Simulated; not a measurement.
# GePH₃ (triplet): PBE, r2SCAN, PBE0, B3LYP, r2SCANh over vertical spin and charge gaps and displaced geometries, cc-pVDZ

Aim: run GePH₃ (triplet) with these functionals over vertical spin and charge gaps and displaced geometries, and hold them against the top wave-function level at the same points.

Program: an electronic-structure code, Gaussian basis. Level of theory: cc-pVDZ, all electrons in the functionals. These are calculated values, not measurements.

Plan: PBE, r2SCAN, PBE0, B3LYP, r2SCANh, at charge 0, triplet; charge 0, singlet; charge 0, quintet; charge 1, doublet; charge 1, quartet; displaced geometry v1; displaced geometry v2 (not every functional at every point).

29 further runs of the same task are left out: 2 for a known fault of the program, 16 that didn't finish, 11 set aside as unsound or not needed.

### Step 1. What is computed

The geometry is a PBE0/def2-TZVP stationary point (not a proven minimum). No spin-orbit coupling is included. The filled d shell of Ge may be among the frozen orbitals whatever the setting's name suggests; the logs give the count.

5 atoms, charge 0, spin multiplicity 3.

Atoms are counted from 1 here; the program's logs count them from 0.

Bond lengths: Ge1–P2 2.312 Å, Ge1–H3 1.539 Å, Ge1–H4 1.539 Å, Ge1–H5 1.539 Å. Angles: P2–Ge1–H3 110.1°, P2–Ge1–H4 110.1°, P2–Ge1–H5 110.1°, H3–Ge1–H4 108.8°, H3–Ge1–H5 108.8°, H4–Ge1–H5 108.8°.

No dispersion term is added. B3LYP takes the VWN-RPA correlation.

The geometry shown and the zero of energy belong to the point charge 0, triplet. The yardstick, UCCSDT(Q), and other wave-function levels (R restricted, U unrestricted, valence and pair active spaces) come from earlier runs.

### Step 2. PBE, charge 0, triplet

The input, in.yaml:

```yaml
crystal:
  periodic: [false, false, false]
  atoms:
    - {symbol: Ge, position_ang: [-0.656484, -0.004808, 0.000881]}
    - {symbol: P, position_ang: [1.655316, 0.012124, -0.002222]}
    - {symbol: H, position_ang: [-1.195968, 1.436850, 0.003923]}
    - {symbol: H, position_ang: [-1.178396, -0.733455, 1.252326]}
    - {symbol: H, position_ang: [-1.181787, -0.729442, -1.251475]}
basis:
  gaussian: {orbitals: cc-pVDZ}
magnetization: {spin_polarized: true, initial_magnetization: 2}
hamiltonian: {xc: {name: PBE}}
output: {orbitals: {seedname: orbitals}}
```

Command:

```sh
$ dft run in.yaml --threads 1 --pin off --events-out ev --progress --plain --max-ram 2393MiB
```

The program printed, shortened:

```text
Functional definition: PBE
  name "PBE"
  cite "Perdew, Burke & Ernzerhof, Phys. Rev. Lett. 77, 3865 (1996) doi:10.1103/PhysRevLett.77.3865"
  parent pbe
[...]
647 factors; integrals over basis functions are off by at most 8.8e-4 eV
[...]
mean field -65840.07212008 eV, -2419.5780224090 hartree, gradient 1.9e-5 eV, S^2 2.005509; 0 other end points of the search recorded, 0 dependent functions left out
reference -65840.07215393 eV, -2419.5780236532 hartree; 26, 24 occupied and 34, 36 virtual orbitals, 647 factors
Total energy: -65840.07215393 eV, -2419.5780236532 hartree
```

Run time: 5.5 s. Hardware: 1 thread of Intel Xeon at 2.50GHz, shared host.

From the report: ⟨S²⟩ of the determinant 2.006 (pure triplet: 2.00).

### Step 3. PBE, charge 0, singlet

Changes to in.yaml since step 2:

```diff
@@ -10,3 +10,3 @@
   gaussian: {orbitals: cc-pVDZ}
-magnetization: {spin_polarized: true, initial_magnetization: 2}
+magnetization: {spin_polarized: true, initial_magnetization: 0}
 hamiltonian: {xc: {name: PBE}}
```

Same command.

The program printed, shortened:

```text
Functional definition: PBE
  name "PBE"
  cite "Perdew, Burke & Ernzerhof, Phys. Rev. Lett. 77, 3865 (1996) doi:10.1103/PhysRevLett.77.3865"
  parent pbe
[...]
647 factors; integrals over basis functions are off by at most 8.8e-4 eV
[...]
mean field -65839.72961205 eV, -2419.5654354712 hartree, gradient 1.3e-6 eV, S^2 1.006589; 8 other end points of the search recorded, 0 dependent functions left out
reference -65839.72964525 eV, -2419.5654366912 hartree; 25, 25 occupied and 35, 35 virtual orbitals, 647 factors
Total energy: -65839.72964525 eV, -2419.5654366912 hartree
```

It took 67 s on 1 thread of Intel Xeon at 2.50GHz, shared host.

From the report: ⟨S²⟩ of the determinant 1.007 (pure singlet: 0.00). The determinant is far from a pure spin state, so its energy mixes those of several spin states (harmless only where they are near-degenerate, as at dissociation).

From charge 0, triplet: +33.0 kJ/mol.

### Step 4. PBE, charge 0, quintet

Changes to in.yaml since step 3:

```diff
@@ -10,3 +10,3 @@
   gaussian: {orbitals: cc-pVDZ}
-magnetization: {spin_polarized: true, initial_magnetization: 0}
+magnetization: {spin_polarized: true, initial_magnetization: 4}
 hamiltonian: {xc: {name: PBE}}
```

Launched as before.

The program printed, shortened:

```text
Functional definition: PBE
  name "PBE"
  cite "Perdew, Burke & Ernzerhof, Phys. Rev. Lett. 77, 3865 (1996) doi:10.1103/PhysRevLett.77.3865"
  parent pbe
[...]
647 factors; integrals over basis functions are off by at most 8.8e-4 eV
[...]
mean field -65834.49802203 eV, -2419.3731780842 hartree, gradient 2.0e-5 eV, S^2 6.000846; 5 other end points of the search recorded, 0 dependent functions left out
reference -65834.49805782 eV, -2419.3731793995 hartree; 27, 23 occupied and 33, 37 virtual orbitals, 647 factors
Total energy: -65834.49805782 eV, -2419.3731793995 hartree
```

Run time: 14 s. Hardware: 1 thread of Intel Xeon at 2.50GHz, shared host.

From the report: ⟨S²⟩ of the determinant 6.001 (pure quintet: 6.00).

From charge 0, triplet: +537.8 kJ/mol.

### Step 5. PBE, charge 1, doublet

Changes to in.yaml since step 4:

```diff
@@ -10,3 +10,4 @@
   gaussian: {orbitals: cc-pVDZ}
-magnetization: {spin_polarized: true, initial_magnetization: 4}
+total_charge: 1
+magnetization: {spin_polarized: true, initial_magnetization: 1}
 hamiltonian: {xc: {name: PBE}}
```

Same command.

The program printed, shortened:

```text
Functional definition: PBE
  name "PBE"
  cite "Perdew, Burke & Ernzerhof, Phys. Rev. Lett. 77, 3865 (1996) doi:10.1103/PhysRevLett.77.3865"
  parent pbe
[...]
647 factors; integrals over basis functions are off by at most 8.8e-4 eV
[...]
mean field -65830.74738416 eV, -2419.2353446845 hartree, gradient 1.7e-6 eV, S^2 0.762313; 16 other end points of the search recorded, 0 dependent functions left out
reference -65830.74741481 eV, -2419.2353458110 hartree; 25, 24 occupied and 35, 36 virtual orbitals, 647 factors
Total energy: -65830.74741481 eV, -2419.2353458110 hartree
```

Run time: 45 s. Hardware: 1 thread of Intel Xeon at 2.50GHz, shared host.

From the report: ⟨S²⟩ of the determinant 0.762 (pure doublet: 0.75).

From charge 0, triplet: +899.7 kJ/mol.

### Step 6. PBE, charge 1, quartet

Changes to in.yaml since step 5:

```diff
@@ -11,3 +11,3 @@
 total_charge: 1
-magnetization: {spin_polarized: true, initial_magnetization: 1}
+magnetization: {spin_polarized: true, initial_magnetization: 3}
 hamiltonian: {xc: {name: PBE}}
```

The command is unchanged.

The program printed, shortened:

```text
Functional definition: PBE
  name "PBE"
  cite "Perdew, Burke & Ernzerhof, Phys. Rev. Lett. 77, 3865 (1996) doi:10.1103/PhysRevLett.77.3865"
  parent pbe
[...]
647 factors; integrals over basis functions are off by at most 8.8e-4 eV
[...]
mean field -65830.21228228 eV, -2419.2156800533 hartree, gradient 6.4e-5 eV, S^2 3.751409; 4 other end points of the search recorded, 0 dependent functions left out
reference -65830.21231423 eV, -2419.2156812275 hartree; 26, 23 occupied and 34, 37 virtual orbitals, 647 factors
Total energy: -65830.21231423 eV, -2419.2156812275 hartree
```

It took 13 s on 1 thread of Intel Xeon at 2.50GHz, shared host.

From the report: ⟨S²⟩ of the determinant 3.751 (pure quartet: 3.75).

From charge 0, triplet: +951.3 kJ/mol.

### Step 7. PBE, displaced geometry v1

The input, in.yaml:

```yaml
crystal:
  periodic: [false, false, false]
  atoms:
    - {symbol: Ge, position_ang: [-0.655235, -0.000309, 0.005569]}
    - {symbol: P, position_ang: [1.655732, 0.000480, -0.008688]}
    - {symbol: H, position_ang: [-1.147588, 1.484516, -0.045156]}
    - {symbol: H, position_ang: [-1.232793, -0.748603, 1.233050]}
    - {symbol: H, position_ang: [-1.278568, -0.728410, -1.322241]}
basis:
  gaussian: {orbitals: cc-pVDZ}
magnetization: {spin_polarized: true, initial_magnetization: 2}
hamiltonian: {xc: {name: PBE}}
output: {orbitals: {seedname: orbitals}}
```

The command is unchanged.

The program printed, shortened:

```text
Functional definition: PBE
  name "PBE"
  cite "Perdew, Burke & Ernzerhof, Phys. Rev. Lett. 77, 3865 (1996) doi:10.1103/PhysRevLett.77.3865"
  parent pbe
[...]
647 factors; integrals over basis functions are off by at most 9.5e-4 eV
[...]
mean field -65840.02782697 eV, -2419.5763946676 hartree, gradient 1.5e-5 eV, S^2 2.005579; 0 other end points of the search recorded, 0 dependent functions left out
reference -65840.02786077 eV, -2419.5763959097 hartree; 26, 24 occupied and 34, 36 virtual orbitals, 647 factors
Total energy: -65840.02786077 eV, -2419.5763959097 hartree
```

It took 4.5 s on 1 thread of Intel Xeon at 2.50GHz, shared host.

From the report: ⟨S²⟩ of the determinant 2.006 (pure triplet: 2.00).

From charge 0, triplet: +4.3 kJ/mol.

### Step 8. PBE, displaced geometry v2

The input, in.yaml:

```yaml
crystal:
  periodic: [false, false, false]
  atoms:
    - {symbol: Ge, position_ang: [-0.606689, -0.005333, -0.001955]}
    - {symbol: P, position_ang: [1.540237, 0.019973, 0.006536]}
    - {symbol: H, position_ang: [-1.234427, 1.412275, 0.004501]}
    - {symbol: H, position_ang: [-1.133746, -0.813299, 1.271118]}
    - {symbol: H, position_ang: [-1.240196, -0.828420, -1.335567]}
basis:
  gaussian: {orbitals: cc-pVDZ}
magnetization: {spin_polarized: true, initial_magnetization: 2}
hamiltonian: {xc: {name: PBE}}
output: {orbitals: {seedname: orbitals}}
```

Launched as before.

The program printed, shortened:

```text
Functional definition: PBE
  name "PBE"
  cite "Perdew, Burke & Ernzerhof, Phys. Rev. Lett. 77, 3865 (1996) doi:10.1103/PhysRevLett.77.3865"
  parent pbe
[...]
647 factors; integrals over basis functions are off by at most 9.7e-4 eV
[...]
mean field -65839.74196709 eV, -2419.5658895107 hartree, gradient 5.7e-5 eV, S^2 2.005445; 0 other end points of the search recorded, 0 dependent functions left out
reference -65839.74200037 eV, -2419.5658907336 hartree; 26, 24 occupied and 34, 36 virtual orbitals, 647 factors
Total energy: -65839.74200037 eV, -2419.5658907336 hartree
```

Wall time 4.9 s (1 thread of Intel Xeon at 2.50GHz, shared host).

From the report: ⟨S²⟩ of the determinant 2.005 (pure triplet: 2.00).

From charge 0, triplet: +31.9 kJ/mol.

### Step 9. r2SCAN, charge 0, triplet

The input, in.yaml:

```yaml
crystal:
  periodic: [false, false, false]
  atoms:
    - {symbol: Ge, position_ang: [-0.656484, -0.004808, 0.000881]}
    - {symbol: P, position_ang: [1.655316, 0.012124, -0.002222]}
    - {symbol: H, position_ang: [-1.195968, 1.436850, 0.003923]}
    - {symbol: H, position_ang: [-1.178396, -0.733455, 1.252326]}
    - {symbol: H, position_ang: [-1.181787, -0.729442, -1.251475]}
basis:
  gaussian: {orbitals: cc-pVDZ}
magnetization: {spin_polarized: true, initial_magnetization: 2}
hamiltonian: {xc: {name: r2SCAN}}
```

Same command.

The program printed, shortened:

```text
Functional definition: r2SCAN
  name "r2SCAN"
  cite "Furness, Kaplan, Ning, Perdew & Sun, J. Phys. Chem. Lett. 11, 8208 (2020) doi:10.1021/acs.jpclett.0c02405"
  cite "Furness, Kaplan, Ning, Perdew & Sun, J. Phys. Chem. Lett. 11, 9248 (2020) doi:10.1021/acs.jpclett.0c03077"
  parent r2scan
[...]
647 factors; integrals over basis functions are off by at most 8.8e-4 eV
[...]
mean field -65852.20050611 eV, -2420.0237323747 hartree, gradient 1.9e-5 eV, S^2 2.010866; 0 other end points of the search recorded, 0 dependent functions left out
reference -65852.20051611 eV, -2420.0237327425 hartree; 26, 24 occupied and 34, 36 virtual orbitals, 647 factors
Total energy: -65852.20051611 eV, -2420.0237327425 hartree
```

Wall time 10 s (1 thread of Intel Xeon at 2.50GHz, shared host).

From the report: ⟨S²⟩ of the determinant 2.011 (pure triplet: 2.00).

### Step 10. r2SCAN, charge 0, singlet

Changes to in.yaml since step 9:

```diff
@@ -10,3 +10,3 @@
   gaussian: {orbitals: cc-pVDZ}
-magnetization: {spin_polarized: true, initial_magnetization: 2}
+magnetization: {spin_polarized: true, initial_magnetization: 0}
 hamiltonian: {xc: {name: r2SCAN}}
```

Same command.

The program printed, shortened:

```text
Functional definition: r2SCAN
  name "r2SCAN"
  cite "Furness, Kaplan, Ning, Perdew & Sun, J. Phys. Chem. Lett. 11, 8208 (2020) doi:10.1021/acs.jpclett.0c02405"
  cite "Furness, Kaplan, Ning, Perdew & Sun, J. Phys. Chem. Lett. 11, 9248 (2020) doi:10.1021/acs.jpclett.0c03077"
  parent r2scan
[...]
647 factors; integrals over basis functions are off by at most 8.8e-4 eV
[...]
mean field -65851.87692322 eV, -2420.0118409229 hartree, gradient 4.2e-6 eV, S^2 1.013079; 10 other end points of the search recorded, 0 dependent functions left out
reference -65851.87693308 eV, -2420.0118412853 hartree; 25, 25 occupied and 35, 35 virtual orbitals, 647 factors
Total energy: -65851.87693308 eV, -2420.0118412853 hartree
```

Run time: 1.8 min. Hardware: 1 thread of Intel Xeon at 2.50GHz, shared host.

From the report: ⟨S²⟩ of the determinant 1.013 (pure singlet: 0.00). The determinant is far from a pure spin state, so its energy mixes those of several spin states (harmless only where they are near-degenerate, as at dissociation).

From charge 0, triplet: +31.2 kJ/mol.

### Step 11. r2SCAN, charge 0, quintet

Changes to in.yaml since step 10:

```diff
@@ -10,3 +10,3 @@
   gaussian: {orbitals: cc-pVDZ}
-magnetization: {spin_polarized: true, initial_magnetization: 0}
+magnetization: {spin_polarized: true, initial_magnetization: 4}
 hamiltonian: {xc: {name: r2SCAN}}
```

Same command.

The program printed, shortened:

```text
Functional definition: r2SCAN
  name "r2SCAN"
  cite "Furness, Kaplan, Ning, Perdew & Sun, J. Phys. Chem. Lett. 11, 8208 (2020) doi:10.1021/acs.jpclett.0c02405"
  cite "Furness, Kaplan, Ning, Perdew & Sun, J. Phys. Chem. Lett. 11, 9248 (2020) doi:10.1021/acs.jpclett.0c03077"
  parent r2scan
[...]
647 factors; integrals over basis functions are off by at most 8.8e-4 eV
[...]
mean field -65846.54917438 eV, -2419.8160497646 hartree, gradient 9.9e-6 eV, S^2 6.002392; 0 other end points of the search recorded, 0 dependent functions left out
reference -65846.54918521 eV, -2419.8160501623 hartree; 27, 23 occupied and 33, 37 virtual orbitals, 647 factors
Total energy: -65846.54918521 eV, -2419.8160501623 hartree
```

It took 10 s on 1 thread of Intel Xeon at 2.50GHz, shared host.

From the report: ⟨S²⟩ of the determinant 6.002 (pure quintet: 6.00).

From charge 0, triplet: +545.3 kJ/mol.

### Step 12. r2SCAN, charge 1, doublet

Changes to in.yaml since step 11:

```diff
@@ -10,3 +10,4 @@
   gaussian: {orbitals: cc-pVDZ}
-magnetization: {spin_polarized: true, initial_magnetization: 4}
+total_charge: 1
+magnetization: {spin_polarized: true, initial_magnetization: 1}
 hamiltonian: {xc: {name: r2SCAN}}
```

Launched as before.

The program printed, shortened:

```text
Functional definition: r2SCAN
  name "r2SCAN"
  cite "Furness, Kaplan, Ning, Perdew & Sun, J. Phys. Chem. Lett. 11, 8208 (2020) doi:10.1021/acs.jpclett.0c02405"
  cite "Furness, Kaplan, Ning, Perdew & Sun, J. Phys. Chem. Lett. 11, 9248 (2020) doi:10.1021/acs.jpclett.0c03077"
  parent r2scan
[...]
647 factors; integrals over basis functions are off by at most 8.8e-4 eV
[...]
mean field -65842.60357693 eV, -2419.6710517325 hartree, gradient 3.6e-6 eV, S^2 1.008085; 17 other end points of the search recorded, 0 dependent functions left out
reference -65842.60358710 eV, -2419.6710521062 hartree; 25, 24 occupied and 35, 36 virtual orbitals, 647 factors
Total energy: -65842.60358710 eV, -2419.6710521062 hartree
```

Wall time 2.4 min (1 thread of Intel Xeon at 2.50GHz, shared host).

From the report: ⟨S²⟩ of the determinant 1.008 (pure doublet: 0.75).

From charge 0, triplet: +926.0 kJ/mol.

### Step 13. r2SCAN, charge 1, quartet

Changes to in.yaml since step 12:

```diff
@@ -11,3 +11,3 @@
 total_charge: 1
-magnetization: {spin_polarized: true, initial_magnetization: 1}
+magnetization: {spin_polarized: true, initial_magnetization: 3}
 hamiltonian: {xc: {name: r2SCAN}}
```

The command is unchanged.

The program printed, shortened:

```text
Functional definition: r2SCAN
  name "r2SCAN"
  cite "Furness, Kaplan, Ning, Perdew & Sun, J. Phys. Chem. Lett. 11, 8208 (2020) doi:10.1021/acs.jpclett.0c02405"
  cite "Furness, Kaplan, Ning, Perdew & Sun, J. Phys. Chem. Lett. 11, 9248 (2020) doi:10.1021/acs.jpclett.0c03077"
  parent r2scan
[...]
647 factors; integrals over basis functions are off by at most 8.8e-4 eV
[...]
mean field -65842.26437569 eV, -2419.6585863170 hartree, gradient 1.2e-5 eV, S^2 3.753108; 4 other end points of the search recorded, 0 dependent functions left out
reference -65842.26438616 eV, -2419.6585867015 hartree; 26, 23 occupied and 34, 37 virtual orbitals, 647 factors
Total energy: -65842.26438616 eV, -2419.6585867015 hartree
```

Wall time 22 s (1 thread of Intel Xeon at 2.50GHz, shared host).

From the report: ⟨S²⟩ of the determinant 3.753 (pure quartet: 3.75).

From charge 0, triplet: +958.7 kJ/mol.

[end of part 1 of 3]
